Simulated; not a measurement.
# SnPb3Se4: further runs on a relaxed guess, part 2 of 2

The task, for SnPb3Se4: see whether it has a gap, which orbitals make up the states near it and how charge is shared and see how the gap depends on the functional.

DFT PBE, scalar-relativistic, plane waves, PAW. The steps go on from the part before.

### 3 Level of theory: r2SCAN

input.yaml

```yaml
crystal:
  lattice:
    - [4.3711704721, 0.0, 0.0]
    - [0.0, 4.3711704721, 0.0]
    - [0.0, 0.0, 12.3633831742]
  atoms:
    - { symbol: Sn, position: [0.5, 0.5, 0.5] }
    - { symbol: Pb, position: [0.0, 0.0, 0.74873979] }
    - { symbol: Pb, position: [0.5, 0.5, 0.0] }
    - { symbol: Pb, position: [0.0, 0.0, 0.25126021] }
    - { symbol: Se, position: [0.0, 0.0, 0.0] }
    - { symbol: Se, position: [0.5, 0.5, 0.253953059] }
    - { symbol: Se, position: [0.0, 0.0, 0.5] }
    - { symbol: Se, position: [0.5, 0.5, 0.746046941] }
basis:
  ecutwfc: 500
kpoints:
  mp_grid: { grid: [10, 10, 4] }
  band_path:
    path:
      - [[0.0, 0.0, 0.0], [0.0, 0.5, 0.0], [0.5, 0.5, 0.0], [0.0, 0.0, 0.0], [0.0, 0.0, 0.5], [0.0, 0.5, 0.5], [0.5, 0.5, 0.5], [0.0, 0.0, 0.5]]
      - [[0.0, 0.5, 0.0], [0.0, 0.5, 0.5]]
      - [[0.5, 0.5, 0.0], [0.5, 0.5, 0.5]]
    npoints: 14
hamiltonian:
  xc: r2scan
scf:
  occupations: { method: gaussian, width: 0.1 }
  n_extra_bands: 20
output:
  forces: true
  stress: true
  eigenvalues: true
  populations: true
  dos: { projected: true, de: 0.02, nscf_kmesh: { grid: [12, 12, 5] } }
  bader: true
  write_density: true
  write_potential: true
  elf: true
  volumetric_format: npy
```

On the command line:

```bash
> dft run input.yaml --threads 1 --pin off --max-ram 2560MiB --backend cpu --events-out ev --progress --plain --runs-dir out
```

What it wrote:

```text
Warning: RAYON_NUM_THREADS=1 ignored (pool sized by the plan → 1); use --threads N
scf.n_extra_bands = 20 over 60 filled bands (N_el = 120.0): the run solves 80 bands
Engine: dft, x86_64-unknown-linux-gnu
Pseudopotentials: kind: paw
Pseudopotential: Sn, paw, valence charge 14, recommended cutoff 500 eV (meta_gga), Sn.paw
Pseudopotential: Pb, paw, valence charge 14, recommended cutoff 500 eV (meta_gga), Pb.paw
Pseudopotential: Se, paw, valence charge 16, recommended cutoff 500 eV (meta_gga), Se.paw
Functional definition: r2SCAN
  parameter k0 = 0.174
  parameter k1 = 0.065
  parameter a1 = 4.9479
  exchange = r2scan_x(k0 = k0, k1 = k1, a1 = a1)
  correlation = r2scan_c
Crystal: 8 atoms, lattice volume = 236.229 Å³
Basis set: ecut = 500 eV, 5965 PW (Γ), exchange–correlation on 128×128×384 points (64 copies of the dense FFT grid, shifted against one another)
Bands: 80, of which v1, the nominal top of the filled ones, is band 60 counted from 1 (59 counted from 0)
Symmetry: 16 space group operations
Space group: P4/mmm (ITA 123), of the structure as read, at distance tolerance 6.2e-5 Å
k-points: 63 of 400
Non-local potential: Sn, projectors of the file, l = 0: 2, l = 1: 2, l = 2: 2, l = 3: 2
Non-local potential: Pb, projectors of the file, l = 0: 2, l = 1: 2, l = 2: 2, l = 3: 2
Non-local potential: Se, projectors of the file, l = 0: 2, l = 1: 2, l = 2: 3, l = 3: 1
PAW form: soft (Blöchl's): semilocal exchange-correlation on the pseudo side does not see the compensation charge
PAW frozen core: Sn, regenerated for the run's functional (the file was generated under x = pbe(κ = 0.804, μ = 0.2195149727645171), c = pbe(β = 0.06672455060314922))
PAW frozen core: Pb, regenerated for the run's functional (the file was generated under x = pbe(κ = 0.804, μ = 0.2195149727645171), c = pbe(β = 0.06672455060314922))
PAW frozen core: Se, regenerated for the run's functional (the file was generated under x = pbe(κ = 0.804, μ = 0.2195149727645171), c = pbe(β = 0.06672455060314922))
PAW one-centre angular grid: Sn, 590 points (default); XC on 249 of its mesh's 2787 points in the sphere
PAW one-centre angular grid: Pb, 590 points (default); XC on 160 Gauss nodes
PAW one-centre angular grid: Se, 590 points (default); XC on 160 Gauss nodes
Initial density: superposition of atomic densities (neutral atoms: chi_scale 0, normalization atom), corrected by the library's trained network
Initial wavefunctions: pseudopotential atomic-orbital guess
Functional: x = r2scan, c = r2scan; τ floored in thin density (d = 2e-4 eV/Å³)
SCF iter   1: F=—  HF=-63718.541007 eV  |F-HF|=—  |Δ(HF+E_count)|=         —  Δρ=5.86e-3  dr2=1.00e-1  dr2_τ=1.30e-2  ethr=1.77e-3  ⟨swp⟩=9.2  Hψ=23059  notcnv=0  defer=169
preconditioner: auto → Resta (q_TF=auto, 2.437 Å⁻¹)  ε∞=2.6  [insulator: Δε(μ)=0.189 eV  Ē_g=16.049 eV  σ=0.100 eV  W_gap=0.82  n_scr=56 (ndim 8)  ℏωp=20.2 eV  f_vac=0.024  D(μ)=0.06/eV (n_scr^D=0)  ε∞_Penn≈2.6]
SCF iter   2: F=—  HF=-63718.534883 eV  |F-HF|=—  |Δ(HF+E_count)|=   6.12e-3  Δρ=2.27e-3  dr2=1.32e-2  dr2_τ=7.88e-4  ethr=8.35e-5  ⟨swp⟩=2.6  Hψ=9203  notcnv=0  defer=828
SCF iter   3: F=—  HF=-63718.534434 eV  |F-HF|=—  |Δ(HF+E_count)|=   4.49e-4  Δρ=7.37e-4  dr2=1.47e-3  dr2_τ=3.67e-5  ethr=1.10e-5  ⟨swp⟩=2.1  Hψ=6471  notcnv=0  defer=828
SCF iter   4: F=—  HF=-63718.534728 eV  |F-HF|=—  |Δ(HF+E_count)|=   2.94e-4  Δρ=2.86e-4  dr2=1.37e-4  dr2_τ=5.36e-6  ethr=1.22e-6  ⟨swp⟩=2.6  Hψ=6995  notcnv=0  defer=828
SCF iter   5: F=—  HF=-63718.534800 eV  |F-HF|=—  |Δ(HF+E_count)|=   7.21e-5  Δρ=7.18e-5  dr2=3.43e-5  dr2_τ=4.79e-7  ethr=1.14e-7  ⟨swp⟩=2.0  Hψ=7956  notcnv=0  defer=828
SCF iter   6: F=—  HF=-63718.534912 eV  |F-HF|=—  |Δ(HF+E_count)|=   1.13e-4  Δρ=2.83e-5  dr2=2.19e-6  dr2_τ=5.93e-8  ethr=2.86e-8  ⟨swp⟩=2.1  Hψ=5155  notcnv=0  defer=828
SCF iter   7: F=-63718.534913 eV  HF=-63718.534913 eV  |F-HF|=9.84e-9  |Δ(HF+E_count)|=   7.60e-7  Δρ=6.13e-6  dr2=9.73e-8  dr2_τ=8.03e-9  ethr=8.33e-11  ⟨swp⟩=16.2  Hψ=41136  notcnv=0
SCF 1 converged in 7 iterations: F = -63718.534913 eV  dr2 = 9.73e-8
NSCF: frozen V_eff on 129 k-points
NSCF: frozen V_eff on 84 k-points
SCF converged after 7 iterations
Free energy (F): -63718.534913 eV
Harris-Foulkes:  -63718.534913 eV  (|F-HF|=9.84e-9)
Internal energy: -63718.534546 eV  (E = F + TS)
E sigma→0 (E₀):  -63718.534730 eV
Entropy (-TS):   -0.000367 eV (-0.046 meV/atom)
Fermi energy:    8.721544 eV
--- Per-component energies (eV) ---
  E_band       = -1900.735125
  E_kinetic    = 1516.380728
  E_local      = -14196.493145  (includes V_loc(G=0)·N_el)
  E_nonlocal   = -1362.944125
  E_hartree    = 6796.710084
  E_xc         = -1394.834778
  E_vxc        = -963.905188  (∫ρ·V_xc dr)
  E_paw        = -43148.161878  (= ΣΔE_a)
  E_vpaw       = -545.962045  (= ΣTr[D̂ρ^β])
  E_aug_tail   = -0.000753  (compensation charges beyond the density's cutoff)
  E_vtau       = 58.772741  (kinetic-family band-sum trace: ∫τ·v_τ [+ j·A + Jᵃ·Aᵃ] dr)
  E_ewald      = -11925.763425
  E_core_change = -3.427254  (= ΣΔE_core)
  E_smearing   = -0.000367  (= −TS)
  E_closure    = -0.000000  (closes the sum)
  Σ components = -63718.534913   (vs F -63718.534913, Δ=0.00e0)
--- Forces (eV/Å), atoms counted from 1 ---
  atom   1  Sn    -0.00000000    -0.00000000     0.00000000
  atom   2  Pb     0.00000000     0.00000000    -0.01588700
  atom   3  Pb    -0.00000000    -0.00000000     0.00000000
  atom   4  Pb    -0.00000000     0.00000000     0.01588700
  atom   5  Se    -0.00000000    -0.00000000     0.00000000
  atom   6  Se    -0.00000000     0.00000000    -0.00888750
  atom   7  Se    -0.00000000     0.00000000     0.00000000
  atom   8  Se     0.00000000     0.00000000     0.00888750
  max |Σ_I F_I| component: 1.73e-18 eV/Å
--- Stress (GPa, compression-positive) ---
       -0.958348      -0.000000       0.000000
       -0.000000      -0.958348       0.000000
        0.000000       0.000000      -0.973669
  P = ⅓ Tr σ = -0.9635 GPa (-9.635 kbar)
--- Band table (eV; the first three rows and the last of 63) ---
  k-point 0: bands = ["-39.8160", "-39.8137", "-39.8036", "-39.8036", "-39.8034", "-39.7392", "-39.7392", "-39.7341", "-39.7341", "-39.7341", "-39.7341", "-39.7315", "-39.7315", "-39.7283", "-39.7283", "-39.7167", "-39.7145", "-39.7134", "-39.7117", "-39.7117", "-13.9210", "-13.9179", "-13.9099", "-13.9099", "-13.9063", "-9.3760", "-9.3165", "-9.3067", "-9.2949", "-9.2949", "-9.2931", "-9.2912", "-9.2790", "-9.2783", "-9.2537", "-9.2529", "-9.2517", "-9.2517", "-9.2471", "-9.2471", "-5.6423", "-5.0999", "-5.0533", "-4.3448", "0.7309", "0.7506", "1.2726", "2.5700", "3.2948", "4.9874", "4.9874", "5.5959", "5.5959", "5.6027", "5.6027", "6.2801", "6.3069", "6.3069", "6.6115", "6.7449", "10.7062", "10.8546", "12.2466", "12.8864", "12.8864", "13.0591", "13.0714", "13.2323", "13.2323", "13.2367", "13.2399", "13.2399", "13.9960", "13.9960", "14.5013", "15.1129", "15.1129", "15.1322", "16.9702", "17.1004"]
  k-point 1: bands = ["-39.8160", "-39.8137", "-39.8036", "-39.8036", "-39.8034", "-39.7392", "-39.7392", "-39.7341", "-39.7341", "-39.7341", "-39.7341", "-39.7315", "-39.7315", "-39.7283", "-39.7283", "-39.7167", "-39.7145", "-39.7134", "-39.7117", "-39.7117", "-13.9210", "-13.9179", "-13.9099", "-13.9099", "-13.9063", "-9.3749", "-9.3165", "-9.3113", "-9.2949", "-9.2949", "-9.2912", "-9.2897", "-9.2790", "-9.2783", "-9.2537", "-9.2529", "-9.2516", "-9.2516", "-9.2472", "-9.2472", "-5.6048", "-5.3098", "-4.8189", "-4.4070", "0.6309", "0.8362", "1.2760", "2.4627", "3.6317", "5.0305", "5.0305", "5.3570", "5.3570", "5.5279", "5.8553", "5.8553", "6.2500", "6.2500", "6.5586", "7.3869", "10.3022", "11.8974", "12.2950", "12.3413", "12.7736", "12.8307", "12.8307", "13.1271", "13.1271", "13.4339", "13.4339", "13.6422", "13.9119", "13.9119", "14.1008", "14.8021", "15.3830", "15.3830", "17.0716", "17.0716"]
  k-point 2: bands = ["-39.8160", "-39.8137", "-39.8036", "-39.8036", "-39.8034", "-39.7392", "-39.7392", "-39.7341", "-39.7341", "-39.7341", "-39.7341", "-39.7315", "-39.7315", "-39.7283", "-39.7283", "-39.7167", "-39.7145", "-39.7134", "-39.7117", "-39.7117", "-13.9210", "-13.9179", "-13.9099", "-13.9099", "-13.9063", "-9.3737", "-9.3165", "-9.3148", "-9.2949", "-9.2949", "-9.2912", "-9.2873", "-9.2790", "-9.2783", "-9.2537", "-9.2529", "-9.2514", "-9.2514", "-9.2473", "-9.2473", "-5.5118", "-5.4702", "-4.5988", "-4.5598", "0.5907", "0.8448", "1.3093", "2.3605", "4.3271", "4.5825", "5.1354", "5.1354", "5.1824", "5.1824", "6.0585", "6.0585", "6.1165", "6.1165", "7.0581", "7.1768", "11.0126", "11.1259", "12.3840", "12.5787", "12.7884", "12.7884", "13.0253", "13.0786", "13.0786", "13.1954", "13.6693", "13.6693", "13.7207", "13.7207", "14.1575", "14.2607", "15.9738", "15.9738", "16.2123", "16.2123"]
  k-point 62: bands = ["-39.8161", "-39.8135", "-39.8036", "-39.8036", "-39.8033", "-39.7392", "-39.7392", "-39.7342", "-39.7342", "-39.7342", "-39.7342", "-39.7316", "-39.7316", "-39.7282", "-39.7282", "-39.7167", "-39.7144", "-39.7133", "-39.7117", "-39.7117", "-13.9235", "-13.9122", "-13.9122", "-13.9117", "-13.9031", "-9.3958", "-9.3695", "-9.3473", "-9.3060", "-9.3060", "-9.2823", "-9.2721", "-9.2689", "-9.2592", "-9.2592", "-9.2578", "-9.2518", "-9.2518", "-9.2321", "-9.2321", "-4.4289", "-4.3001", "-4.2966", "-4.2922", "0.3499", "0.3604", "0.3888", "1.8675", "3.4737", "3.4737", "3.5134", "3.5134", "4.6397", "4.6397", "4.7057", "4.7057", "5.8400", "5.9821", "5.9946", "6.2217", "12.0957", "12.1556", "12.2649", "12.3253", "12.6337", "12.6337", "12.6873", "12.6873", "14.1087", "14.1087", "14.1548", "14.1548", "14.5497", "14.5497", "14.6092", "14.6092", "18.6963", "18.6963", "18.7589", "18.7589"]
--- Löwdin populations: 8 sites ---
  site symbol       q [e]
     0     Sn     13.5499
     1     Pb     13.4810
     2     Pb     13.4888
     3     Pb     13.4810
     4     Se     16.4647
     5     Se     16.4520
     6     Se     16.4184
     7     Se     16.4520
  spilling = 0.001770 (of n_electrons = 120.000000)
--- Bader charges: 8 sites ---
  site symbol  charge [e]  shift [e]
     0     Sn      0.9323     0.0000
     1     Pb      0.9632     0.0000
     2     Pb      0.9508     0.0000
     3     Pb      0.9632     0.0000
     4     Se     -0.9613     0.0000
     5     Se     -0.9554     0.0000
     6     Se     -0.9374     0.0000
     7     Se     -0.9554     0.0000
  estimated error of the sums over rays = 5.0e-4 e
```

Wall time 11 min (1 thread of Intel Xeon at 2.50GHz (Skylake/Cascade Lake), shared host); peak memory 2.2 GiB.

Per atom:

```
atom  Löwdin electrons  Bader charge (e)  Bader volume (Å³)
 Sn1             13.55             +0.93               25.4
 Pb2             13.48             +0.96               26.1
 Pb3             13.49             +0.95               26.5
 Pb4             13.48             +0.96               26.1
 Se5             16.46             -0.96               33.2
 Se6             16.45             -0.96               33.0
 Se7             16.42             -0.94               32.9
 Se8             16.45             -0.96               33.0
```

The Löwdin counts miss 0.21 of the 120 electrons, which the atomic orbitals do not span, so they are no charges.

bands.tsv at the labelled points (eV, zero at the valence-band top; the bands nearest the gap):

```
point  band 57  band 58  band 59  band 60  band 61  band 62  band 63  band 64
    Γ    -2.34    -2.34    -2.04    -1.90     2.06     2.21     3.60     4.24
    X    -1.20    -1.07    -0.49     0.00     0.16     0.19     1.11     1.25
    M    -3.66    -3.65    -1.27    -1.16     1.57     1.75     3.61     3.61
    Γ    -2.34    -2.34    -2.04    -1.90     2.06     2.21     3.60     4.24
    Z    -2.53    -2.53    -1.59    -1.47     2.36     2.48     3.73     3.93
    R    -1.01    -1.00    -1.00    -0.47     0.68     0.76     0.80     0.82
    A    -2.81    -2.67    -2.65    -2.43     3.45     3.51     3.62     3.68
    Z    -2.53    -2.53    -1.59    -1.47     2.36     2.48     3.73     3.93
    X    -1.20    -1.07    -0.49     0.00     0.16     0.19     1.11     1.25
    R    -1.01    -1.00    -1.00    -0.47     0.68     0.76     0.80     0.82
    M    -3.66    -3.65    -1.27    -1.16     1.57     1.75     3.61     3.61
    A    -2.81    -2.67    -2.65    -2.43     3.45     3.51     3.62     3.68
```

Highest filled and lowest empty level along the path:

```
distance (1/Å)  highest filled (eV)  lowest empty (eV)
          0.00                -1.90               2.06
          0.21                -1.65               1.79
          0.41                -0.96               1.11
          0.62                -0.22               0.36
          0.82                -0.33               0.41
          1.03                -1.06               1.02
          1.23                -1.17               1.40
          1.44                -1.16               1.57
          1.73                -1.19               1.35
          2.02                -0.75               1.02
          2.31                -1.76               1.93
          2.49                -1.69               1.88
          2.56                -1.30               1.65
          2.64                -1.27               1.85
          2.71                -1.47               2.36
          2.91                -1.46               2.32
          3.12                -1.09               1.71
          3.32                -0.48               0.67
          3.53                -0.71               0.84
          3.73                -1.94               2.25
          3.94                -2.42               3.16
          4.15                -2.43               3.45
          4.44                -2.19               2.88
          4.73                -0.97               1.30
          5.02                -1.46               2.34
          5.18                -0.02               0.17
          5.25                -0.21               0.30
          5.33                -0.38               0.48
          5.40                -0.47               0.66
          5.45                -1.21               1.64
          5.52                -1.56               2.07
          5.60                -2.06               2.73
          5.67                -2.43               3.45
```

States per cell in windows of 1 eV, from dos.tsv and pdos.tsv (zero at the valence-band top):

```
from  to  total  Sn 5p  Pb 6p  Se 4p
  -8  -7   1.88   0.02   0.01   0.42
  -7  -6   0.52   0.00   0.00   0.09
  -6  -5   0.31   0.04   0.10   0.17
  -5  -4   3.13   0.31   0.85   1.85
  -4  -3   6.80   0.51   1.41   4.63
  -3  -2   7.76   0.31   0.97   6.07
  -2  -1   5.02   0.15   0.42   3.61
  -1   0   0.97   0.06   0.06   0.61
   0   1   0.72   0.17   0.35   0.06
   1   2   4.94   1.11   2.79   0.45
   2   3   5.17   0.87   3.02   0.86
   3   4   6.43   1.06   2.93   1.42
   4   5   6.02   0.70   2.63   1.61
   5   6   3.31   0.23   0.88   0.59
```

A further 94 or so states lie below the table's range.

Density in a lattice plane of the grid's cell (edges 4.37 and 12.36 Å, at 0.500 of the third edge), which holds Sn and Pb and Se.

Ten even steps from ' ' (0.02 e/Å³) to '@' (40.58 e/Å³):
```
                
                
                
                
      ..@@..    
        ..      
                
                
                
      ..==..    
                
                
                
        ..      
      ..@@..    
                
                
                
                
        ::      
```
Columns run along the first of these edges and rows up along the second, over one cell in 8 and 20 even steps from the bottom left corner. Atoms in the plane (fractional): Sn at (0.50, 0.50), Pb at (0.50, 0.00), Se at (0.50, 0.25), Se at (0.50, 0.75).

ELF in the same plane.

Ten even steps from '0' (0.00) to '9' (0.79):
```
00453540
00133310
00367630
02899982
04981894
03998993
00478740
00133310
01442441
01410141
01442441
00133310
00478740
03998993
04981894
02899982
00367630
00133310
00453540
01420241
```
Columns run along the first of these edges and rows up along the second, over one cell in 8 and 20 even steps from the bottom left corner. Atoms in the plane (fractional): Sn at (0.50, 0.50), Pb at (0.50, 0.00), Se at (0.50, 0.25), Se at (0.50, 0.75).

Both are smooth fields of the valence electrons: close to the nuclei they are not physical.

The highest ELF values outside the cores: 0.81 in the shell around Se, 0.8 Å from Se.

### 4 The levels side by side

```
 level  gap (eV)  pressure (GPa)  CPU time  against the first
   PBE      0.00             0.0   7.7 min                × 1
r2SCAN      0.16            -1.0    11 min              × 1.4
```

All at the geometry relaxed with the first.

### 5 What came out

The summary covers parts 1 to 2.

```
                 quantity                                             value
                      gap                                      none (metal)
states at the Fermi level                              0.00 per eV per cell
            Bader charges  Sn +0.87, Pb +0.87 to +0.89, Se -0.88 to -0.87 e
             gap (r2SCAN)                       0.16 eV, direct on the path
   Bader charges (r2SCAN)  Sn +0.93, Pb +0.95 to +0.96, Se -0.96 to -0.94 e
```

Of the projected weight within 0.25 eV of the Fermi level, the largest part is Pb 6p (36 %) and Se 4p (26 %). Charge transfer between the atoms is moderate (Bader charges up to 0.9 e). The gap runs from none (metal) with PBE to 0.16 eV with r2SCAN. At this fixed cell r2SCAN gives -1.0 GPa, so it would relax to a smaller volume. Spin-orbit coupling is left out, which matters for the bands of Pb.

Counted by bands, a gap of 0.02 eV stays open on the mesh in 2 runs that read as metallic: the smearing reaches across it.
